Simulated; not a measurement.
**C5H8ClCuN2: a spread of methods and bases**

Aim: run C5H8ClCuN2 under a spread of inputs, and see what each costs and gives.

The runs use an electronic-structure code, Gaussian basis; the settings change from run to run.

## Step 1: The relaxed structure

An earlier PBE0-D4 in a triple-zeta def2 set relaxation fixed the geometry.

17 atoms, charge 0, spin multiplicity 1.

Atoms are counted from 1 here; the program's logs count them from 0.

Bond lengths: C1–N2 1.445 Å, C1–H10 1.089 Å, C1–H11 1.091 Å, C1–H12 1.091 Å, N2–C3 1.374 Å, N2–C7 1.351 Å, C3–C4 1.350 Å, C3–H13 1.077 Å, C4–N5 1.374 Å, C4–H14 1.077 Å, N5–C6 1.445 Å, N5–C7 1.351 Å, C6–H15 1.091 Å, C6–H16 1.091 Å, C6–H17 1.089 Å, C7–Cu8 1.889 Å, Cu8–Cl9 2.099 Å. Angles: N2–C1–H10 108.1°, N2–C1–H11 110.4°, N2–C1–H12 110.4°, H10–C1–H11 109.2°, H10–C1–H12 109.2°, H11–C1–H12 109.4°, C1–N2–C3 124.6°, C1–N2–C7 124.0°, C3–N2–C7 111.4°, N2–C3–C4 106.5°, N2–C3–H13 122.7°, C4–C3–H13 130.8°, C3–C4–N5 106.5°, C3–C4–H14 130.8°, N5–C4–H14 122.7°, C4–N5–C6 124.6°, C4–N5–C7 111.4°, C6–N5–C7 124.0° and more.

## Step 2: r2SCANh/x2c-TZVPPall

Options: atoms shaken by 0.08 Å, D3(BJ) with three-body dispersion.

File in.yaml:

```yaml
crystal:
  periodic: [false, false, false]
  atoms:
    - {symbol: C, position_ang: [2.120988, -0.701037, -0.958515]}
    - {symbol: N, position_ang: [0.665275, -0.605343, -0.810234]}
    - {symbol: C, position_ang: [-0.282886, -0.999314, -1.406421]}
    - {symbol: C, position_ang: [-1.516440, -0.591785, -0.786738]}
    - {symbol: N, position_ang: [-1.056321, 0.145376, 0.276812]}
    - {symbol: C, position_ang: [-1.865799, 0.786307, 1.241220]}
    - {symbol: C, position_ang: [0.334050, 0.264993, 0.410927]}
    - {symbol: Cu, position_ang: [1.346077, 1.195854, 1.756826]}
    - {symbol: Cl, position_ang: [2.441309, 2.079437, 3.136892]}
    - {symbol: H, position_ang: [2.640071, -0.263666, -0.215499]}
    - {symbol: H, position_ang: [2.307812, -0.192805, -2.074647]}
    - {symbol: H, position_ang: [2.335208, -1.844963, -0.840456]}
    - {symbol: H, position_ang: [-0.139396, -1.434867, -2.380578]}
    - {symbol: H, position_ang: [-2.437654, -0.731148, -1.113858]}
    - {symbol: H, position_ang: [-2.622734, 0.097271, 1.547148]}
    - {symbol: H, position_ang: [-2.738662, 1.607165, 0.509963]}
    - {symbol: H, position_ang: [-1.313850, 1.416180, 1.942927]}
basis:
  gaussian: {orbitals: x2c-TZVPPall}
hamiltonian: {xc: {name: r2SCANh}, dispersion: d3bjatm}
output: {forces: true}
```

Started as:

```bash
> dft run in.yaml --threads 4 --pin off --events-out ev --progress --plain --max-ram 41984MiB --backend cuda --devices 0, --max-vram 37GiB
```

What it wrote (excerpt; [...] marks lines left out):

```text
Functional definition: r2SCANh
  name "r2SCANh"
  cite "Bursch, Neugebauer, Ehlert & Grimme, J. Chem. Phys. 156, 134105 (2022) doi:10.1063/5.0086040"
  cite "Furness, Kaplan, Ning, Perdew & Sun, J. Phys. Chem. Lett. 11, 8208 (2020) doi:10.1021/acs.jpclett.0c02405"
  cite "Furness, Kaplan, Ning, Perdew & Sun, J. Phys. Chem. Lett. 11, 9248 (2020) doi:10.1021/acs.jpclett.0c03077"
  parent r2scan
[...]
2489 factors; their error is unknown
[...]
mean field -65884.38495856 eV, -2421.2064891869 hartree, gradient 4.8e-5 eV, S^2 0.000000; 0 other end points of the search recorded, 0 dependent functions left out
[...]
reference -65884.38497488 eV, -2421.2064897868 hartree; 49, 49 occupied and 386, 386 virtual orbitals, 2489 factors
Total energy: -65884.54647566 eV, -2421.2124248309 hartree
Relativity: scalar
Atom 0 at     2.120988    -0.701037    -0.958515 Å, force    -2.054218    -3.341545    -6.048076 eV/Å
Atom 1 at     0.665275    -0.605343    -0.810234 Å, force     9.611527     6.928355    10.100811 eV/Å
Atom 2 at    -0.282886    -0.999314    -1.406421 Å, force    -9.729392    -2.819779    -5.105230 eV/Å
Atom 3 at    -1.516440    -0.591785    -0.786738 Å, force     6.949322     0.085155     0.458059 eV/Å
Atom 4 at    -1.056321     0.145376     0.276812 Å, force     2.006800     0.529359     0.579070 eV/Å
Atom 5 at    -1.865799     0.786307     1.241220 Å, force    -3.779463     2.968597    -3.062446 eV/Å
Atom 6 at     0.334050     0.264993     0.410927 Å, force    -2.279722    -2.255687    -2.695284 eV/Å
Atom 7 at     1.346077     1.195854     1.756826 Å, force    -1.244045    -1.457030    -2.032928 eV/Å
Atom 8 at     2.441309     2.079437     3.136892 Å, force     0.836516     0.767897     1.136112 eV/Å
Atom 9 at     2.640071    -0.263666    -0.215499 Å, force     1.224468     2.039307     2.374413 eV/Å
Atom 10 at     2.307812    -0.192805    -2.074647 Å, force     0.312914    -1.766946     3.000811 eV/Å
Atom 11 at     2.335208    -1.844963    -0.840456 Å, force     0.127679     2.029668    -0.997886 eV/Å
Atom 12 at    -0.139396    -1.434867    -2.380578 Å, force    -0.432224    -0.541404    -0.088622 eV/Å
Atom 13 at    -2.437654    -0.731148    -1.113858 Å, force    -3.964843    -0.342861    -0.940521 eV/Å
Atom 14 at    -2.622734     0.097271     1.547148 Å, force    -0.066744    -0.339441     1.184157 eV/Å
Atom 15 at    -2.738662     1.607165     0.509963 Å, force     2.746931    -1.943699     2.221100 eV/Å
Atom 16 at    -1.313850     1.416180     1.942927 Å, force    -0.265507    -0.539948    -0.083539 eV/Å
Dipole moment:    -0.934343    -0.918459    -1.350312 e Å
```

Wall time 3.9 s (1 × H100 (card shared with other runs) with 4 threads of AMD EPYC 7R13, shared host); peak host memory 1.1 GiB.

Largest force 15.570 eV/Å, dipole 9.04 D.

## Step 3: r2SCAN/cc-pVTZ

Set apart from the defaults: charge -1, multiplicity 2, coordinates scaled by 1.12, D4 dispersion.

File in.yaml:

```yaml
crystal:
  periodic: [false, false, false]
  atoms:
    - {symbol: C, position_ang: [2.371522, -0.822194, -1.084548]}
    - {symbol: N, position_ang: [0.804039, -0.561468, -0.779807]}
    - {symbol: C, position_ang: [-0.353738, -1.108686, -1.632259]}
    - {symbol: C, position_ang: [-1.631221, -0.622667, -0.984731]}
    - {symbol: N, position_ang: [-1.211823, 0.205503, 0.241971]}
    - {symbol: C, position_ang: [-2.242829, 0.933560, 1.254317]}
    - {symbol: C, position_ang: [0.293351, 0.255674, 0.386563]}
    - {symbol: Cu, position_ang: [1.424120, 1.242896, 1.877293]}
    - {symbol: Cl, position_ang: [2.680087, 2.340939, 3.533668]}
    - {symbol: H, position_ang: [3.024760, -0.252556, -0.226638]}
    - {symbol: H, position_ang: [2.672042, -0.375801, -2.181742]}
    - {symbol: H, position_ang: [2.618823, -2.018484, -1.050422]}
    - {symbol: H, position_ang: [-0.177115, -1.787623, -2.613230]}
    - {symbol: H, position_ang: [-2.784653, -0.795301, -1.291708]}
    - {symbol: H, position_ang: [-2.973654, 0.109376, 1.783510]}
    - {symbol: H, position_ang: [-2.921786, 1.753325, 0.653967]}
    - {symbol: H, position_ang: [-1.591925, 1.503519, 2.113796]}
basis:
  gaussian: {orbitals: cc-pVTZ}
total_charge: -1
magnetization: {spin_polarized: true, initial_magnetization: 1}
hamiltonian: {xc: {name: r2SCAN}, dispersion: d4}
output: {forces: true}
```

Launched as before.

What it wrote (excerpt; [...] marks lines left out):

```text
Functional definition: r2SCAN
  name "r2SCAN"
  cite "Furness, Kaplan, Ning, Perdew & Sun, J. Phys. Chem. Lett. 11, 8208 (2020) doi:10.1021/acs.jpclett.0c02405"
  cite "Furness, Kaplan, Ning, Perdew & Sun, J. Phys. Chem. Lett. 11, 9248 (2020) doi:10.1021/acs.jpclett.0c03077"
  parent r2scan
[...]
2454 factors; their error is unknown
[...]
mean field -65454.32214241 eV, -2405.4019722006 hartree, gradient 4.9e-6 eV, S^2 0.761302; 6 other end points of the search recorded, 0 dependent functions left out
[...]
reference -65454.32216778 eV, -2405.4019731330 hartree; 50, 49 occupied and 374, 375 virtual orbitals, 2454 factors
Total energy: -65454.45909739 eV, -2405.4070052033 hartree
Atom 0 at     2.371522    -0.822194    -1.084548 Å, force    -0.986992     0.243324     0.307916 eV/Å
Atom 1 at     0.804039    -0.561468    -0.779807 Å, force    -0.601637    -0.865491    -1.292075 eV/Å
[...]
Atom 7 at     1.424120     1.242896     1.877293 Å, force    -0.484373    -0.421361    -0.638270 eV/Å
Atom 8 at     2.680087     2.340939     3.533668 Å, force    -0.758710    -0.663668    -1.000592 eV/Å
Atom 9 at     3.024760    -0.252556    -0.226638 Å, force    -1.897697    -1.374538    -2.085396 eV/Å
Atom 10 at     2.672042    -0.375801    -2.181742 Å, force    -0.793050    -1.071803     2.642437 eV/Å
Atom 11 at     2.618823    -2.018484    -1.050422 Å, force    -0.663795     2.882115    -0.081071 eV/Å
Atom 12 at    -0.177115    -1.787623    -2.613230 Å, force    -0.496074     1.850994     2.673605 eV/Å
Atom 13 at    -2.784653    -0.795301    -1.291708 Å, force     3.150141     0.462923     0.825935 eV/Å
Atom 14 at    -2.973654     0.109376     1.783510 Å, force     1.790769     1.948377    -1.323707 eV/Å
Atom 15 at    -2.921786     1.753325     0.653967 Å, force     1.666547    -2.009226     1.394878 eV/Å
Atom 16 at    -1.591925     1.503519     2.113796 Å, force    -1.444413    -1.545572    -2.316104 eV/Å
Dipole moment:    -0.789296    -0.689135    -1.040750 e Å
```

Wall time 12 s (1 × H100 (card shared with other runs) with 4 threads of AMD EPYC 7R13, shared host); peak host memory 1.2 GiB.

Largest force 3.289 eV/Å, ⟨S²⟩ 0.761.

## Step 4: B2PLYP/def2-SVPD

Set apart from the defaults: charge +1, multiplicity 2, high accuracy.

File in.yaml:

```yaml
crystal:
  periodic: [false, false, false]
  atoms:
    - {symbol: C, position_ang: [2.117431, -0.734101, -0.968347]}
    - {symbol: N, position_ang: [0.717892, -0.501311, -0.696256]}
    - {symbol: C, position_ang: [-0.315838, -0.989898, -1.457375]}
    - {symbol: C, position_ang: [-1.456447, -0.555953, -0.879224]}
    - {symbol: N, position_ang: [-1.081985, 0.183485, 0.216045]}
    - {symbol: C, position_ang: [-2.002526, 0.833536, 1.119926]}
    - {symbol: C, position_ang: [0.261921, 0.228281, 0.345146]}
    - {symbol: Cu, position_ang: [1.271535, 1.109728, 1.676155]}
    - {symbol: Cl, position_ang: [2.392935, 2.090124, 3.155061]}
    - {symbol: H, position_ang: [2.700678, -0.225497, -0.202355]}
    - {symbol: H, position_ang: [2.385752, -0.335537, -1.947984]}
    - {symbol: H, position_ang: [2.338235, -1.802218, -0.937877]}
    - {symbol: H, position_ang: [-0.158139, -1.596092, -2.333241]}
    - {symbol: H, position_ang: [-2.486298, -0.710090, -1.153311]}
    - {symbol: H, position_ang: [-2.655048, 0.097657, 1.592420]}
    - {symbol: H, position_ang: [-2.608737, 1.565469, 0.583900]}
    - {symbol: H, position_ang: [-1.421362, 1.342427, 1.887318]}
basis:
  gaussian: {orbitals: def2-SVPD}
total_charge: 1
magnetization: {spin_polarized: true, initial_magnetization: 1}
hamiltonian: {xc: {name: B2PLYP}}
accuracy: high
```

Started as:

```bash
> dft run in.yaml --threads 4 --pin off --events-out ev --progress --plain --max-ram 41984MiB --backend cpu
```

What it wrote (excerpt; [...] marks lines left out):

```text
Functional definition: B2PLYP
  name "B2PLYP"
  cite "Grimme, J. Chem. Phys. 124, 034108 (2006) doi:10.1063/1.2148954"
  cite "Becke, Phys. Rev. A 38, 3098 (1988) doi:10.1103/PhysRevA.38.3098"
  cite "Lee, Yang & Parr, Phys. Rev. B 37, 785 (1988) doi:10.1103/PhysRevB.37.785"
[...]
5459 factors; integrals over basis functions are off by at most 1.3e-8 eV
[...]
mean field -65402.44952155 eV, -2403.4956885444 hartree, gradient 2.6e-8 eV, S^2 0.755452; 7 other end points of the search recorded, 0 dependent functions left out
17 core orbitals not correlated: weight in the atoms' cores, before any rotation towards them, 1.000 or more for the frozen orbitals, at most 0.000 for the correlated occupied ones
reference -65402.44955722 eV, -2403.4956898552 hartree; 32, 31 occupied and 216, 217 virtual orbitals, 5459 factors
second order -50.96240193 eV of doubles, -0.00000000 eV of singles
Total energy: -65416.20940574 eV, -2404.0013549616 hartree
```

Wall time 2 min (4 threads of AMD EPYC 7R13, shared host); peak memory 3.6 GiB.

⟨S²⟩ 0.755.

## Step 5: PBE-QIDH/def2-mTZVP

This run has the search for lower states set to light.

in.yaml, as its differences from that of step 4:

```diff
@@ -21,6 +21,4 @@
 basis:
-  gaussian: {orbitals: def2-SVPD}
-total_charge: 1
-magnetization: {spin_polarized: true, initial_magnetization: 1}
-hamiltonian: {xc: {name: B2PLYP}}
-accuracy: high
+  gaussian: {orbitals: def2-mTZVP}
+hamiltonian: {xc: {name: PBE-QIDH}}
+scf: {lower_state_search: light}
```

Launched as before.

What it wrote (excerpt; [...] marks lines left out):

```text
Functional definition: PBE-QIDH
  name "PBE-QIDH"
  cite "Brémond, Sancho-García, Pérez-Jiménez & Adamo, J. Chem. Phys. 141, 031101 (2014) doi:10.1063/1.4890314"
  cite "Perdew, Burke & Ernzerhof, Phys. Rev. Lett. 77, 3865 (1996) doi:10.1103/PhysRevLett.77.3865"
[...]
2026 factors; integrals over basis functions are off by at most 1.1e-3 eV
[...]
mean field -65412.55556391 eV, -2403.8670787510 hartree, gradient 3.7e-6 eV, S^2 0.000000; 0 other end points of the search recorded, 0 dependent functions left out
17 core orbitals not correlated: weight in the atoms' cores, before any rotation towards them, 1.000 or more for the frozen orbitals, at most 0.000 for the correlated occupied ones
reference -65412.55558127 eV, -2403.8670793892 hartree; 32, 32 occupied and 163, 163 virtual orbitals, 2026 factors
second order -53.09621484 eV of doubles, -0.00000000 eV of singles
Total energy: -65430.25431955 eV, -2404.5174960243 hartree
```

Run time: 8 s. Hardware: 4 threads of AMD EPYC 7R13, shared host.

## Step 6: revPBE/cc-pVTZ-DK

Set apart from the defaults: a grid of angular degree 11.

in.yaml, as its differences from that of step 5:

```diff
@@ -21,4 +21,3 @@
 basis:
-  gaussian: {orbitals: def2-mTZVP}
-hamiltonian: {xc: {name: PBE-QIDH}}
-scf: {lower_state_search: light}
+  gaussian: {orbitals: cc-pVTZ-DK, final_grid: {core_spheres: 5, valence_spheres: 4, degree: 11}}
+hamiltonian: {xc: {name: revPBE}}
```

Started as:

```bash
> dft run in.yaml --threads 4 --pin off --events-out ev --progress --plain --max-ram 41984MiB --backend cuda --devices 0, --max-vram 37GiB
```

What it wrote:

```text
Functional definition: revPBE
  name "revPBE"
  cite "Zhang & Yang, Phys. Rev. Lett. 80, 890 (1998) doi:10.1103/PhysRevLett.80.890"
  cite "Perdew, Burke & Ernzerhof, Phys. Rev. Lett. 77, 3865 (1996) doi:10.1103/PhysRevLett.77.3865"
  parameter kappa = 1.245
  parameter beta = 0.06672455060314922
  exchange = pbe_x(kappa = kappa, mu = beta*pi^2/3)
  correlation = pbe_c(beta = beta)
2471 factors; their error is unknown
mean field evaluation 1: about -65875.9289 eV, gradient 7.9e1 eV
mean field evaluation 2: about -65847.8609 eV, gradient 1.8e2 eV
mean field evaluation 4: about -65889.2048 eV, gradient 1.5e1 eV
mean field evaluation 8: about -65889.5125 eV, gradient 2.6e-1 eV
mean field evaluation 16: about -65889.5025 eV, gradient 1.3e-2 eV
mean field -65889.50252052 eV, -2421.3945561201 hartree, gradient 4.6e-5 eV, S^2 0.000000; 0 other end points of the search recorded, 0 dependent functions left out
reference -65889.50257130 eV, -2421.3945579863 hartree; 49, 49 occupied and 375, 375 virtual orbitals, 2471 factors
Total energy: -65889.50257130 eV, -2421.3945579863 hartree
Relativity: scalar
```

Run time: 2.5 s. Hardware: 1 × H100 (card shared with other runs) with 4 threads of AMD EPYC 7R13, shared host.

## Step 7: PBE/def2-mTZVPP

Options: multiplicity 3, atoms shaken by 0.15 Å, high accuracy, the search for lower states set to full.

File in.yaml:

```yaml
crystal:
  periodic: [false, false, false]
  atoms:
    - {symbol: C, position_ang: [2.135916, -0.771032, -0.879642]}
    - {symbol: N, position_ang: [0.581696, -0.281354, -0.742993]}
    - {symbol: C, position_ang: [-0.267300, -1.195919, -1.448915]}
    - {symbol: C, position_ang: [-1.546270, -0.643466, -0.746720]}
    - {symbol: N, position_ang: [-1.170174, 0.253240, 0.162365]}
    - {symbol: C, position_ang: [-2.156201, 0.688213, 1.302382]}
    - {symbol: C, position_ang: [0.269134, 0.465580, 0.399764]}
    - {symbol: Cu, position_ang: [1.286167, 1.027394, 1.531806]}
    - {symbol: Cl, position_ang: [2.658152, 2.266615, 3.650510]}
    - {symbol: H, position_ang: [2.783845, -0.094025, -0.120335]}
    - {symbol: H, position_ang: [2.235664, -0.547422, -2.137183]}
    - {symbol: H, position_ang: [2.300081, -1.678804, -0.873356]}
    - {symbol: H, position_ang: [-0.087814, -1.548597, -2.183886]}
    - {symbol: H, position_ang: [-2.524758, -0.432919, -1.288271]}
    - {symbol: H, position_ang: [-2.862579, 0.211693, 1.631677]}
    - {symbol: H, position_ang: [-2.633765, 1.465257, 0.722311]}
    - {symbol: H, position_ang: [-1.460577, 1.382298, 1.722964]}
basis:
  gaussian: {orbitals: def2-mTZVPP}
magnetization: {spin_polarized: true, initial_magnetization: 2}
hamiltonian: {xc: {name: PBE}}
accuracy: high
scf: {lower_state_search: full}
output: {forces: true}
```

Started as:

```bash
> dft run in.yaml --threads 4 --pin off --events-out ev --progress --plain --max-ram 41984MiB --backend cpu
```

What it wrote (excerpt; [...] marks lines left out):

```text
Functional definition: PBE
  name "PBE"
  cite "Perdew, Burke & Ernzerhof, Phys. Rev. Lett. 77, 3865 (1996) doi:10.1103/PhysRevLett.77.3865"
  parent pbe
[...]
5200 factors; integrals over basis functions are off by at most 1.7e-7 eV
[...]
mean field -65429.44094976 eV, -2404.4876052357 hartree, gradient 2.9e-8 eV, S^2 2.008784; 16 other end points of the search recorded, 0 dependent functions left out
[...]
reference -65429.44095503 eV, -2404.4876054293 hartree; 50, 48 occupied and 193, 195 virtual orbitals, 5200 factors
Total energy: -65429.44095503 eV, -2404.4876054293 hartree
Atom 0 at     2.135916    -0.771032    -0.879642 Å, force    -2.717354    12.780306    -2.958182 eV/Å
Atom 1 at     0.581696    -0.281354    -0.742993 Å, force     7.556746    -2.424077    -1.143955 eV/Å
Atom 2 at    -0.267300    -1.195919    -1.448915 Å, force    -5.420051    10.104952    19.735261 eV/Å
[...]
Atom 7 at     1.286167     1.027394     1.531806 Å, force     4.259283     3.326068     5.891787 eV/Å
Atom 8 at     2.658152     2.266615     3.650510 Å, force    -0.937486    -0.949430    -1.568766 eV/Å
Atom 9 at     2.783845    -0.094025    -0.120335 Å, force    -1.165528    -1.470367    -2.045041 eV/Å
Atom 10 at     2.235664    -0.547422    -2.137183 Å, force     0.645700     0.003691     3.339943 eV/Å
Atom 11 at     2.300081    -1.678804    -0.873356 Å, force     1.041464    -9.613263     1.141615 eV/Å
Atom 12 at    -0.087814    -1.548597    -2.183886 Å, force     4.077372    -7.769014   -16.926224 eV/Å
Atom 13 at    -2.524758    -0.432919    -1.288271 Å, force     0.832296    -0.417077     0.692591 eV/Å
Atom 14 at    -2.862579     0.211693     1.631677 Å, force    -6.805027    -6.523231     4.290864 eV/Å
Atom 15 at    -2.633765     1.465257     0.722311 Å, force    -1.202784     0.691742    -0.408915 eV/Å
Atom 16 at    -1.460577     1.382298     1.722964 Å, force     0.160903    -0.047147     2.304294 eV/Å
Dipole moment:    -1.020677    -0.732835    -1.276122 e Å
```

Run time: 1.9 min. Hardware: 4 threads of AMD EPYC 7R13, shared host; peak memory 2.1 GiB.

Largest force 22.825 eV/Å, dipole 8.60 D, ⟨S²⟩ 2.009.

## Step 8: RPA/cc-pVTZ

Options: atoms shaken by 0.15 Å, density fitting with def2-universal-jkfit, a grid of angular degree 47, a point charge of -1.00 e beside it, high accuracy, the search for lower states set to off.

File in.yaml:

```yaml
crystal:
  periodic: [false, false, false]
  atoms:
    - {symbol: C, position_ang: [1.991448, -0.509399, -0.817056]}
    - {symbol: N, position_ang: [0.661949, -0.477777, -0.475357]}
    - {symbol: C, position_ang: [-0.421373, -0.872412, -1.491441]}
    - {symbol: C, position_ang: [-1.676563, -0.369767, -1.144917]}
    - {symbol: N, position_ang: [-1.133816, 0.350124, 0.296300]}
    - {symbol: C, position_ang: [-2.101653, 0.760685, 1.224203]}
    - {symbol: C, position_ang: [0.128503, 0.290833, 0.118228]}
    - {symbol: Cu, position_ang: [1.434491, 1.042861, 1.788689]}
    - {symbol: Cl, position_ang: [2.271834, 1.932531, 2.923193]}
    - {symbol: H, position_ang: [2.692149, -0.043606, -0.380467]}
    - {symbol: H, position_ang: [2.363928, -0.366674, -1.862224]}
    - {symbol: H, position_ang: [2.339711, -2.140876, -0.887577]}
    - {symbol: H, position_ang: [-0.143748, -1.492438, -2.343579]}
    - {symbol: H, position_ang: [-2.629978, -0.740645, -1.025794]}
    - {symbol: H, position_ang: [-2.650690, 0.284389, 1.561049]}
    - {symbol: H, position_ang: [-2.647897, 1.533732, 0.762126]}
    - {symbol: H, position_ang: [-1.343158, 1.454507, 1.959168]}
basis:
  gaussian: {orbitals: cc-pVTZ, fitting: {mean_field: def2-universal-jkfit}, final_grid: {core_spheres: 20, valence_spheres: 16, degree: 47}, point_charges: [{charge: -1.00, position_ang: [5.766, 0.668, 0.808]}]}
hamiltonian: {xc: {name: r2SCAN}}
correlation: {method: rpa}
accuracy: high
scf: {lower_state_search: off}
```

Started as:

```bash
> dft run in.yaml --threads 4 --pin off --events-out ev --progress --plain --max-ram 41984MiB --backend cuda --devices 0, --max-vram 37GiB
```

What it wrote (excerpt; [...] marks lines left out):

```text
Functional definition: r2SCAN
  name "r2SCAN"
  cite "Furness, Kaplan, Ning, Perdew & Sun, J. Phys. Chem. Lett. 11, 8208 (2020) doi:10.1021/acs.jpclett.0c02405"
  cite "Furness, Kaplan, Ning, Perdew & Sun, J. Phys. Chem. Lett. 11, 9248 (2020) doi:10.1021/acs.jpclett.0c03077"
  parent r2scan
[...]
1065 factors; integrals over basis functions are off by at most 1.2e0 eV
[...]
mean field -65445.54386009 eV, -2405.0793762755 hartree, gradient 8.5e-8 eV, S^2 0.000000; 0 other end points of the search recorded, 0 dependent functions left out
17 core orbitals not correlated: weight in the atoms' cores, before any rotation towards them, 1.000 or more for the frozen orbitals, at most 0.000 for the correlated occupied ones
reference -65330.86875706 eV, -2400.8651439687 hartree; 32, 32 occupied and 375, 375 virtual orbitals, 1065 factors
Total energy: -65420.77478561 eV, -2404.1691295772 hartree
Checks for a lower state left out: stability, starts, cluster_reference, orbital_swaps, neighbouring_geometries, increment
```

Wall time 3.1 s (1 × H100 (card shared with other runs) with 4 threads of AMD EPYC 7R13, shared host); peak host memory 1.6 GiB.

(Continued in part 2 of 2.)
